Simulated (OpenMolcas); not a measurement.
# Nb²⁺ among point charges: CASSCF levels and susceptibility

Aim: the splitting of the states of Nb²⁺ in the field of 6 point charges, its lowest levels with spin-orbit coupling and its magnetic susceptibility.

Method: state-averaged CASSCF, spin-orbit coupling by RASSI with atomic mean-field integrals. Code: OpenMolcas 26.06.

1 further run of the same task is left out (it didn't finish).

## 1. What is computed

| Item | Value |
| --- | --- |
| Species | Nb²⁺ (niobium, Z = 41, 39 electrons) |
| Basis | ANO-RCC-VDZP [6s5p3d1f], 43 functions |
| Scalar Hamiltonian | DKH2, point nucleus |
| Inactive shells | 1s 2s 2p 3s 3p 3d 4s 4p |
| Active space | 3 electrons in 5 orbitals (4d) |
| Some configurations of this space | 4d3 |
| Orbitals | optimised for each spin and parity, averaged over all roots |

Outer shells as boxes (Hund's rule):

4d3
```
4d [↑ ][↑ ][↑ ][  ][  ]
```

The ion sits among 6 point charges of -1.7 e arranged as a tetragonal octahedron (D4h), 1.99 Å from the ion, with the axial distance 1.871 Å. The active orbitals were held to one l.

The work runs as a chain of OpenMolcas steps in one folder; each step below is one input file. Labels, J, g values, rates, χT and fits are worked out afterwards by a script from the matrices that RASSI stores. The input lists half of the charges; inversion (Group=XYZ) makes the rest.

## 2. Basis and integrals

The input, a.inp:

```
&GATEWAY
Coord
1

Nb 0.0 0.0 0.0
Basis=ANO-RCC-VDZP
Group=XYZ
NoMove
AngMom=0.0 0.0 0.0
AMFI
XField
3 Angstrom 0
1.990000 0.000000 0.000000 -1.700000
0.000000 1.990000 0.000000 -1.700000
0.000000 0.000000 1.870600 -1.700000
&SEWARD
```

Started as:

```sh
$ OMP_NUM_THREADS=1 MOLCAS_MEM=1689 MOLCAS_PROJECT=a pymolcas a.inp > a.log
```

The log of the run:

```text
Basis set label: NB.ANO-RCC...6S5P3D1F.

      Electronic valence basis set:
      ------------------
      Associated Effective Charge  41.000000 au
      Associated Actual Charge     41.000000 au
      Nuclear Model: Point charge

      Shell  nPrim  nBasis  Cartesian Spherical Contaminant
         s      21       6        X
         p      18       5        X
         d      13       3                 X
         f       6       1                 X
                  Relativistic Douglas-Kroll-Hess integrals:
                    - DKH order of Hamiltonian: 2
                    - DKH order of Properties : 0
                  Atomic mean-field integrals
```

## 3. Reference wave functions, quartets of even parity, 10 roots

The input, a.inp:

```
&RASSCF
FileOrb=start.orb
Symmetry=1
Spin=4
nActEl=3 0 0
Inactive=9 9
Ras2=5 0
CIRoot=10 10 1
SDav=10
CIMx=300
Iter=120 100
PrWF=0.3
OrbListing=Nothing
MaxOrb=0
SupSym
1
15 4 5 6 7 8 10 11 12 13 14 17 18 19 20 21
0
>>> COPY $Project.JobIph JOB001
```

Started as:

```sh
$ OMP_NUM_THREADS=1 MOLCAS_MEM=1689 MOLCAS_PROJECT=a pymolcas a.inp > a.log
```

start.orb holds the contracted functions of the basis, ordered by shell, or the orbitals of the step before.

The log of the run:

```text
Wave function specifications:
      -----------------------------

      Number of closed shell electrons          36
      Number of electrons in active shells       3
      Max number of holes in RAS1 space          0
      Max nr of electrons in RAS3 space          0
      Number of inactive orbitals               18
      Number of active orbitals                  5
      Number of secondary orbitals              20
      Spin quantum number                      1.5
      State symmetry                             1
Orbital specifications:
      -----------------------

      Symmetry species                           1   2
                                                ag  au
      Frozen orbitals                            0   0
      Inactive orbitals                          9   9
      Active orbitals                            5   0
      RAS1 orbitals                              0   0
      RAS2 orbitals                              5   0
      RAS3 orbitals                              0   0
      Secondary orbitals                         7  13
      Deleted orbitals                           0   0
      Number of basis functions                 21  22
      Number of CSFs                            10
      Number of root(s) required                10
      Iter CI   SX   CI       RASSCF       Energy    max ROT     max BLB   max BLB  Level Ln srch  Step   QN
          iter iter root      energy       change     param      element    value   shift minimum  type update
 Nr of preliminary CI iterations:   1
      Total energies have been shifted. Add                -3000.00 au
        1   1    7    0  -821.67941405    0.00E+00   1.18E-01*   9  15 2 -1.01E-01*  0.28   0.00    SX    NO
        2   1    6    0  -821.71338405   -3.40E-02*  5.88E-02   12  19 1  2.09E-02*  0.26   0.00    SX    NO
        3   1    6    0  -821.72150288   -8.12E-03*  3.05E-02   12  19 1  1.21E-02*  0.24   0.00    SX    NO
        4   1    6    0  -821.72338034   -1.88E-03*  1.32E-02   12  19 1  5.18E-03*  0.23   0.00    SX    NO
        5   1    5    0  -821.72378805   -4.08E-04*  1.06E-02   12  19 1  2.43E-03*  0.23   1.84    LS   YES
        6   1    5    0  -821.72389504   -1.07E-04*  8.25E-04    8  14 2 -1.22E-03*  0.23   1.05    QN   YES
        7   1    5    0  -821.72389667   -1.63E-06*  2.08E-04    9  15 2  1.85E-04*  0.23   0.89    QN   YES
        8   1    4    0  -821.72389679   -1.11E-07*  8.97E-05    9  19 2 -3.71E-05   0.23   1.24    QN   YES
        9   1    4    0  -821.72389680   -1.05E-08*  4.44E-05   10  17 1  1.16E-05   0.23   1.19    QN   YES
       10   1    3    0  -821.72389680   -9.15E-10   1.74E-05    8  16 2 -4.85E-06   0.23   1.31    QN   YES
      Convergence after 10 iterations
       11   1    3    0  -821.72389680   -1.21E-10   1.74E-05    8  11 2 -1.17E-06   0.23   1.31    QN   YES
      Natural orbitals and occupation numbers for root  1
      sym 1:   1.000000   1.000000  -0.000000   1.000000  -0.000000
      Natural orbitals and occupation numbers for root  2
      sym 1:  -0.000000   1.000000  -0.000000   1.000000   1.000000
      Natural orbitals and occupation numbers for root  3
      sym 1:   1.000000   0.023893   0.023893   0.976107   0.976107
::    RASSCF root number  1 Total energy:  -3821.86107697
::    RASSCF root number  2 Total energy:  -3821.76921412
::    RASSCF root number  3 Total energy:  -3821.76547571
::    RASSCF root number  4 Total energy:  -3821.76547571
::    RASSCF root number  5 Total energy:  -3821.73721842
::    RASSCF root number  6 Total energy:  -3821.73721842
::    RASSCF root number  7 Total energy:  -3821.71344012
::    RASSCF root number  8 Total energy:  -3821.63599178
::    RASSCF root number  9 Total energy:  -3821.62692835
::    RASSCF root number 10 Total energy:  -3821.62692835
```

## 4. Reference wave functions, doublets of even parity, 40 roots

The input, a.inp:

```
&RASSCF
FileOrb=start.orb
Symmetry=1
Spin=2
nActEl=3 0 0
Inactive=9 9
Ras2=5 0
CIRoot=40 40 1
SDav=40
CIMx=300
Iter=120 100
PrWF=0.3
OrbListing=Nothing
MaxOrb=0
SupSym
1
15 4 5 6 7 8 10 11 12 13 14 17 18 19 20 21
0
>>> COPY $Project.JobIph JOB002
```

Started as:

```sh
$ OMP_NUM_THREADS=1 MOLCAS_MEM=1689 MOLCAS_PROJECT=a pymolcas a.inp > a.log
```

The log of the run:

```text
Wave function specifications:
      -----------------------------

      Number of closed shell electrons          36
      Number of electrons in active shells       3
      Max number of holes in RAS1 space          0
      Max nr of electrons in RAS3 space          0
      Number of inactive orbitals               18
      Number of active orbitals                  5
      Number of secondary orbitals              20
      Spin quantum number                      0.5
      State symmetry                             1
Orbital specifications:
      -----------------------

      Symmetry species                           1   2
                                                ag  au
      Frozen orbitals                            0   0
      Inactive orbitals                          9   9
      Active orbitals                            5   0
      RAS1 orbitals                              0   0
      RAS2 orbitals                              5   0
      RAS3 orbitals                              0   0
      Secondary orbitals                         7  13
      Deleted orbitals                           0   0
      Number of basis functions                 21  22
      Number of CSFs                            40
      Number of root(s) required                40
      Iter CI   SX   CI       RASSCF       Energy    max ROT     max BLB   max BLB  Level Ln srch  Step   QN
          iter iter root      energy       change     param      element    value   shift minimum  type update
 Nr of preliminary CI iterations:   1
      Total energies have been shifted. Add                -3000.00 au
        1   1    4    0  -821.65965597    0.00E+00  -2.12E-02   12  19 1 -8.20E-03*  0.18   0.00    SX    NO
        2   1    6    0  -821.66022824   -5.72E-04*  4.59E-03    7  13 2 -6.82E-03*  0.18   0.00    SX    NO
        3   1    5    0  -821.66029377   -6.55E-05*  2.89E-03   12  19 1 -1.13E-03*  0.18   0.00    SX    NO
        4   1    5    0  -821.66030213   -8.37E-06*  7.88E-04    8  14 2 -6.83E-04*  0.18   0.00    SX    NO
        5   1    4    0  -821.66030327   -1.13E-06*  6.69E-04   12  19 1 -1.68E-04*  0.18   1.30    QN   YES
        6   1    4    0  -821.66030345   -1.88E-07*  2.47E-05    6  17 1 -1.25E-05   0.18   0.97    QN   YES
        7   1    3    0  -821.66030346   -1.22E-09   6.77E-06    8  14 2  5.34E-06   0.18   1.26    QN   YES
      Convergence after  7 iterations
        8   1    3    0  -821.66030346   -1.07E-10   6.77E-06    9  12 2 -7.16E-07   0.18   1.26    QN   YES
      Natural orbitals and occupation numbers for root  1
      sym 1:   1.626760   0.370198   0.011133   0.991614   0.000295
      Natural orbitals and occupation numbers for root  2
      sym 1:   1.626760   0.991614   0.011133   0.370198   0.000295
      Natural orbitals and occupation numbers for root  3
      sym 1:   0.985004   1.008682   0.001553   0.985004   0.019756
::    RASSCF root number  1 Total energy:  -3821.81670933
::    RASSCF root number  2 Total energy:  -3821.81670933
::    RASSCF root number  3 Total energy:  -3821.81510085
::    RASSCF root number  4 Total energy:  -3821.81460152
::    RASSCF root number  5 Total energy:  -3821.81299879
::    RASSCF root number  6 Total energy:  -3821.78818887
::    RASSCF root number  7 Total energy:  -3821.78522413
::    RASSCF root number  8 Total energy:  -3821.78522413
::    RASSCF root number  9 Total energy:  -3821.72668758
::    RASSCF root number 10 Total energy:  -3821.72377034
::    RASSCF root number 11 Total energy:  -3821.72377034
::    RASSCF root number 12 Total energy:  -3821.71975813
::    RASSCF root number 13 Total energy:  -3821.71787428
::    RASSCF root number 14 Total energy:  -3821.71415611
::    RASSCF root number 15 Total energy:  -3821.71279984
::    RASSCF root number 16 Total energy:  -3821.70859074
::    RASSCF root number 17 Total energy:  -3821.70859074
::    RASSCF root number 18 Total energy:  -3821.69835619
::    RASSCF root number 19 Total energy:  -3821.69835619
::    RASSCF root number 20 Total energy:  -3821.68085671
::    RASSCF root number 21 Total energy:  -3821.68085671
::    RASSCF root number 22 Total energy:  -3821.67569581
::    RASSCF root number 23 Total energy:  -3821.67326468
::    RASSCF root number 24 Total energy:  -3821.66114640
::    RASSCF root number 25 Total energy:  -3821.64634587
::    RASSCF root number 26 Total energy:  -3821.62374688
::    RASSCF root number 27 Total energy:  -3821.59741742
::    RASSCF root number 28 Total energy:  -3821.59143909
::    RASSCF root number 29 Total energy:  -3821.59143909
::    RASSCF root number 30 Total energy:  -3821.58325415
```

(Continued in part 2 of 2.)

Timing: the OpenMolcas run behind this took 9.8 s of wall time on one thread of Arm Neoverse V1. The host was shared, so the time is rough.
